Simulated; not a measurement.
# C4H4F8O2Si: one molecule under many settings, part 2 of 2

Gaussian basis; the settings change from run to run. The steps go on from the part before.

## 6. BHLYP/cc-pVTZ-DK

This run has a grid of angular degree 23, D3(BJ) with three-body dispersion.

File in.yaml:

```yaml
crystal:
  periodic: [false, false, false]
  atoms:
    - {symbol: F, position_ang: [-1.613922, 0.872132, 1.861803]}
    - {symbol: C, position_ang: [-2.101188, 1.166869, 0.653756]}
    - {symbol: F, position_ang: [-3.257434, 1.809875, 0.817762]}
    - {symbol: F, position_ang: [-2.355485, 0.004408, 0.036268]}
    - {symbol: C, position_ang: [-1.141645, 2.016342, -0.153378]}
    - {symbol: O, position_ang: [0.076584, 1.356894, -0.324073]}
    - {symbol: Si, position_ang: [0.528476, 0.340263, -1.497496]}
    - {symbol: F, position_ang: [1.944847, 0.780151, -2.010636]}
    - {symbol: F, position_ang: [-0.464168, 0.450827, -2.715441]}
    - {symbol: O, position_ang: [0.559553, -1.196140, -1.018681]}
    - {symbol: C, position_ang: [0.613497, -1.724000, 0.272943]}
    - {symbol: C, position_ang: [2.041988, -1.788947, 0.772861]}
    - {symbol: F, position_ang: [2.596146, -0.570907, 0.806498]}
    - {symbol: F, position_ang: [2.811054, -2.559411, 0.005366]}
    - {symbol: F, position_ang: [2.062135, -2.286422, 2.013174]}
    - {symbol: H, position_ang: [-0.969724, 2.943206, 0.397217]}
    - {symbol: H, position_ang: [-1.628099, 2.250543, -1.104745]}
    - {symbol: H, position_ang: [0.215631, -2.739950, 0.253523]}
    - {symbol: H, position_ang: [0.040052, -1.130232, 0.989781]}
basis:
  gaussian: {orbitals: cc-pVTZ-DK, final_grid: {core_spheres: 8, valence_spheres: 7, degree: 23}}
hamiltonian: {xc: {name: BHLYP}, dispersion: d3bjatm}
output: {forces: true}
```

Started as:

```
dft run in.yaml --threads 10 --pin off --events-out ev --progress --plain --max-ram 110592MiB --backend cuda --devices 0, --max-vram 75GiB
```

Standard output, shortened:

```text
Functional definition: BHLYP
  name "BHLYP"
  cite "Becke, J. Chem. Phys. 98, 1372 (1993) doi:10.1063/1.464304"
  cite "Becke, Phys. Rev. A 38, 3098 (1988) doi:10.1103/PhysRevA.38.3098"
  cite "Lee, Yang & Parr, Phys. Rev. B 37, 785 (1988) doi:10.1103/PhysRevB.37.785"
[...]
3114 factors; their error is unknown
[...]
mean field -37966.28672140 eV, -1395.2353025379 hartree, gradient 1.8e-5 eV, S^2 0.000000; 0 other end points of the search recorded, 0 dependent functions left out
[...]
reference -37966.28694247 eV, -1395.2353106622 hartree; 65, 65 occupied and 445, 445 virtual orbitals, 3114 factors
Total energy: -37966.91985857 eV, -1395.2585698998 hartree
Relativity: scalar
Atom 0 at    -1.613922     0.872132     1.861803 Å, force    -0.223453     0.102323    -0.502507 eV/Å
Atom 1 at    -2.101188     1.166869     0.653756 Å, force    -0.122360    -0.121333     0.119472 eV/Å
[...]
Atom 9 at     0.559553    -1.196140    -1.018681 Å, force     0.032982     0.189200     0.170425 eV/Å
Atom 10 at     0.613497    -1.724000     0.272943 Å, force    -0.100589    -0.113537     0.177792 eV/Å
Atom 11 at     2.041988    -1.788947     0.772861 Å, force     0.203545    -0.015618     0.045445 eV/Å
Atom 12 at     2.596146    -0.570907     0.806498 Å, force    -0.212572    -0.504992    -0.012974 eV/Å
Atom 13 at     2.811054    -2.559411     0.005366 Å, force    -0.309923     0.332780     0.345107 eV/Å
Atom 14 at     2.062135    -2.286422     2.013174 Å, force     0.020790     0.218898    -0.526029 eV/Å
Atom 15 at    -0.969724     2.943206     0.397217 Å, force    -0.050619    -0.332317    -0.183428 eV/Å
Atom 16 at    -1.628099     2.250543    -1.104745 Å, force     0.178660    -0.098631     0.311394 eV/Å
Atom 17 at     0.215631    -2.739950     0.253523 Å, force     0.141570     0.352276    -0.007431 eV/Å
Atom 18 at     0.040052    -1.130232     0.989781 Å, force     0.195277    -0.178355    -0.263080 eV/Å
Dipole moment:    -0.423152     0.249469     0.106456 e Å
```

Run time: 3.1 s. Hardware: 1 × H100 with 10 threads of AMD EPYC 7R13, shared host; peak host memory 1.4 GiB.

Largest force 0.574 eV/Å, dipole 2.41 D.

## 7. SPW92/aug-cc-pVTZ

Set apart from the defaults: relativity set to scalar.

in.yaml, as its differences from that of step 6:

```diff
@@ -23,4 +23,3 @@
 basis:
-  gaussian: {orbitals: cc-pVTZ-DK, final_grid: {core_spheres: 8, valence_spheres: 7, degree: 23}}
-hamiltonian: {xc: {name: BHLYP}, dispersion: d3bjatm}
-output: {forces: true}
+  gaussian: {orbitals: aug-cc-pVTZ}
+hamiltonian: {xc: {name: SPW92}, pseudopotentials: {relativity: scalar}}
```

Same command.

Standard output:

```text
Functional definition: SPW92
  name "SPW92"
  cite "Dirac, Proc. Camb. Phil. Soc. 26, 376 (1930) doi:10.1017/S0305004100016108"
  cite "Slater, Phys. Rev. 81, 385 (1951) doi:10.1103/PhysRev.81.385"
  cite "Perdew & Wang, Phys. Rev. B 45, 13244 (1992) doi:10.1103/PhysRevB.45.13244"
  exchange = slater_x
  correlation = pw_c
3464 factors; their error is unknown
mean field evaluation 1: about -37722.6620 eV, gradient 1.0e2 eV
mean field evaluation 2: about -37686.0819 eV, gradient 1.8e2 eV
mean field evaluation 4: about -37740.0804 eV, gradient 1.1e1 eV
mean field evaluation 8: about -37740.2480 eV, gradient 3.5e-1 eV
mean field evaluation 16: about -37740.1405 eV, gradient 1.6e-3 eV
mean field -37740.14050066 eV, -1386.9245822133 hartree, gradient 1.2e-5 eV, S^2 0.000000; 0 other end points of the search recorded, 0 dependent functions left out
reference -37740.14057794 eV, -1386.9245850531 hartree; 65, 65 occupied and 721, 721 virtual orbitals, 3464 factors
Total energy: -37740.14057794 eV, -1386.9245850531 hartree
Relativity: scalar
```

It took 3.6 s on 1 × H100 with 10 threads of AMD EPYC 7R13, shared host; peak host memory 1.3 GiB.

## 8. HSE06/ANO-RCC-VTZP

Options: the search for lower states set to full.

in.yaml, as its differences from that of step 7:

```diff
@@ -23,3 +23,5 @@
 basis:
-  gaussian: {orbitals: aug-cc-pVTZ}
-hamiltonian: {xc: {name: SPW92}, pseudopotentials: {relativity: scalar}}
+  gaussian: {orbitals: ANO-RCC-VTZP}
+hamiltonian: {xc: {name: HSE06}}
+scf: {lower_state_search: full}
+output: {forces: true}
```

Same command.

Standard output, shortened:

```text
Functional definition: HSE06
  name "HSE06"
  cite "Heyd, Scuseria & Ernzerhof, J. Chem. Phys. 118, 8207 (2003) doi:10.1063/1.1564060"
  cite "Krukau, Vydrov, Izmaylov & Scuseria, J. Chem. Phys. 125, 224106 (2006) doi:10.1063/1.2404663"
  cite "Heyd & Scuseria, J. Chem. Phys. 120, 7274 (2004) doi:10.1063/1.1668634"
  cite "Ernzerhof & Perdew, J. Chem. Phys. 109, 3313 (1998) doi:10.1063/1.476928"
  cite "Perdew, Burke & Ernzerhof, Phys. Rev. Lett. 77, 3865 (1996) doi:10.1103/PhysRevLett.77.3865"
  parent pbe
[...]
  # The whole range is PBE's own exchange, as in plane waves. The composition of these papers is wPBEh.
[...]
3623 factors; their error is unknown
181 factors; integrals over basis functions are off by at most 1.2e-6 eV
[...]
Atom 9 at     0.559553    -1.196140    -1.018681 Å, force     0.007571    -0.146697     0.027777 eV/Å
Atom 10 at     0.613497    -1.724000     0.272943 Å, force    -0.028669    -0.016454     0.018258 eV/Å
Atom 11 at     2.041988    -1.788947     0.772861 Å, force     0.026809    -0.013071     0.017189 eV/Å
Atom 12 at     2.596146    -0.570907     0.806498 Å, force     0.008397    -0.027044     0.009962 eV/Å
Atom 13 at     2.811054    -2.559411     0.005366 Å, force    -0.000066     0.005764     0.018638 eV/Å
Atom 14 at     2.062135    -2.286422     2.013174 Å, force     0.008411     0.002960    -0.013315 eV/Å
Atom 15 at    -0.969724     2.943206     0.397217 Å, force    -0.001972    -0.027407    -0.018999 eV/Å
Atom 16 at    -1.628099     2.250543    -1.104745 Å, force     0.012581    -0.002816     0.026923 eV/Å
Atom 17 at     0.215631    -2.739950     0.253523 Å, force     0.011100     0.031459    -0.003398 eV/Å
Atom 18 at     0.040052    -1.130232     0.989781 Å, force     0.019404    -0.024038    -0.019384 eV/Å
Dipole moment:    -0.401350     0.237598     0.096900 e Å
```

It took 11 s on 1 × H100 with 10 threads of AMD EPYC 7R13, shared host; peak host memory 2.4 GiB.

Largest force 0.212 eV/Å, dipole 2.29 D.

## 9. rPW86-PBE/x2c-TZVPPall

in.yaml, as its differences from that of step 8:

```diff
@@ -23,5 +23,3 @@
 basis:
-  gaussian: {orbitals: ANO-RCC-VTZP}
-hamiltonian: {xc: {name: HSE06}}
-scf: {lower_state_search: full}
-output: {forces: true}
+  gaussian: {orbitals: x2c-TZVPPall}
+hamiltonian: {xc: {name: rPW86-PBE}}
```

Same command.

Standard output:

```text
Functional definition: rPW86-PBE
  name "rPW86-PBE"
  cite "Murray, Lee & Langreth, J. Chem. Theory Comput. 5, 2754 (2009) doi:10.1021/ct900365q"
  cite "Perdew, Burke & Ernzerhof, Phys. Rev. Lett. 77, 3865 (1996) doi:10.1103/PhysRevLett.77.3865"
  parent pbe
  exchange = rpw86_x
  correlation = pbe_c
2808 factors; their error is unknown
mean field evaluation 1: about -38020.7802 eV, gradient 1.1e2 eV
mean field evaluation 2: about -37982.5938 eV, gradient 1.9e2 eV
mean field evaluation 4: about -38039.2903 eV, gradient 1.1e1 eV
mean field evaluation 8: about -38039.4608 eV, gradient 2.7e-1 eV
mean field evaluation 16: about -38039.3959 eV, gradient 8.2e-4 eV
mean field -38039.39585918 eV, -1397.9220137961 hartree, gradient 4.9e-5 eV, S^2 0.000000; 0 other end points of the search recorded, 0 dependent functions left out
reference -38039.39598431 eV, -1397.9220183947 hartree; 65, 65 occupied and 467, 467 virtual orbitals, 2808 factors
Total energy: -38039.39598431 eV, -1397.9220183947 hartree
Relativity: scalar
```

Wall time 3 s (1 × H100 with 10 threads of AMD EPYC 7R13, shared host); peak host memory 1.2 GiB.

## 10. BHLYP/6-31G

Options: a grid of angular degree 47, D3(BJ) dispersion.

in.yaml, as its differences from that of step 9:

```diff
@@ -23,3 +23,3 @@
 basis:
-  gaussian: {orbitals: x2c-TZVPPall}
-hamiltonian: {xc: {name: rPW86-PBE}}
+  gaussian: {orbitals: 6-31G, final_grid: {core_spheres: 20, valence_spheres: 16, degree: 47}}
+hamiltonian: {xc: {name: BHLYP}, dispersion: d3bj}
```

Started as:

```
dft run in.yaml --threads 10 --pin off --events-out ev --progress --plain --max-ram 110592MiB --backend cpu
```

Standard output:

```text
Functional definition: BHLYP
  name "BHLYP"
  cite "Becke, J. Chem. Phys. 98, 1372 (1993) doi:10.1063/1.464304"
  cite "Becke, Phys. Rev. A 38, 3098 (1988) doi:10.1103/PhysRevA.38.3098"
  cite "Lee, Yang & Parr, Phys. Rev. B 37, 785 (1988) doi:10.1103/PhysRevB.37.785"
  parameter a = 0.5
  exchange = (1 - a)*b88_x + a*exact_x
  correlation = lyp_c
1526 factors; integrals over basis functions are off by at most 1.7e-4 eV
mean field evaluation 1: about -37889.9568 eV, gradient 7.8e1 eV
mean field evaluation 2: about -37890.0772 eV, gradient 8.3e1 eV
mean field evaluation 4: about -37900.8466 eV, gradient 2.2e0 eV
mean field evaluation 8: about -37901.7706 eV, gradient 4.0e-1 eV
mean field evaluation 16: about -37901.7710 eV, gradient 6.3e-5 eV
mean field -37901.77103587 eV, -1392.8643948251 hartree, gradient 6.4e-5 eV, S^2 0.000000; 0 other end points of the search recorded, 0 dependent functions left out
reference -37901.77122152 eV, -1392.8644016475 hartree; 65, 65 occupied and 82, 82 virtual orbitals, 1526 factors
Total energy: -37902.40644508 eV, -1392.8877456827 hartree
```

It took 2.4 s on 10 threads of AMD EPYC 7R13, shared host; peak memory 0.66 GiB.

## 11. All runs side by side

| level | charge | multiplicity | geometry | functions | energy (eV) | time |
| --- | --- | --- | --- | --- | --- | --- |
| wB97X-V/cc-pVTZ | 0 | 1 | relaxed | 510 | -37927.509 | 3.7 s |
| HF/def2-SVPD | 0 | 1 | relaxed | 366 | -37751.049 | 2.3 s |
| B2GP-PLYP/6-31++G** | 0 | 1 | shaken | 313 | -37891.482 | 4 s |
| SPW92/def2-TZVPD | 0 | 1 | relaxed | 627 | -37705.150 | 12 s |
| BHLYP/cc-pVTZ-DK | 0 | 1 | relaxed | 510 | -37966.920 | 3.1 s |
| SPW92/aug-cc-pVTZ | 0 | 1 | relaxed | 786 | -37740.141 | 3.6 s |
| HSE06/ANO-RCC-VTZP | 0 | 1 | relaxed | 510 | -37946.845 | 11 s |
| rPW86-PBE/x2c-TZVPPall | 0 | 1 | relaxed | 532 | -38039.396 | 3 s |
| BHLYP/6-31G | 0 | 1 | relaxed | 147 | -37902.406 | 2.4 s |

## 12. Outcome

This closing draws on all 2 parts.

| quantity | value |
| --- | --- |
| runs | 9 |
| quickest | HF/def2-SVPD, 2.3 s |
| slowest | SPW92/def2-TZVPD, 12 s |
| spread of total energies, same state and geometry | 334.2 eV |
| dipole, same state and geometry | 2.24 to 2.62 D |

What this shows: SPW92/def2-TZVPD took 5 times as long as HF/def2-SVPD. The jobs differ in tasks and options as well as level. Total energies at one charge and spin differ by 334 eV between levels, so only differences within one level mean anything. Some of these runs are scalar-relativistic and others not, which shifts the totals of all-electron atoms past neon by eV; core potentials, where a basis has them, take the core out of the total altogether. At the PBE0-D4/def2-TZVP geometry and in the same state, runs without warnings or point charges leave forces up to 1.13 eV/Å (HF/def2-SVPD), against 4.9 eV/Å where the atoms were moved. At that geometry and state the dipole changes by 17 % between the lowest and highest value.
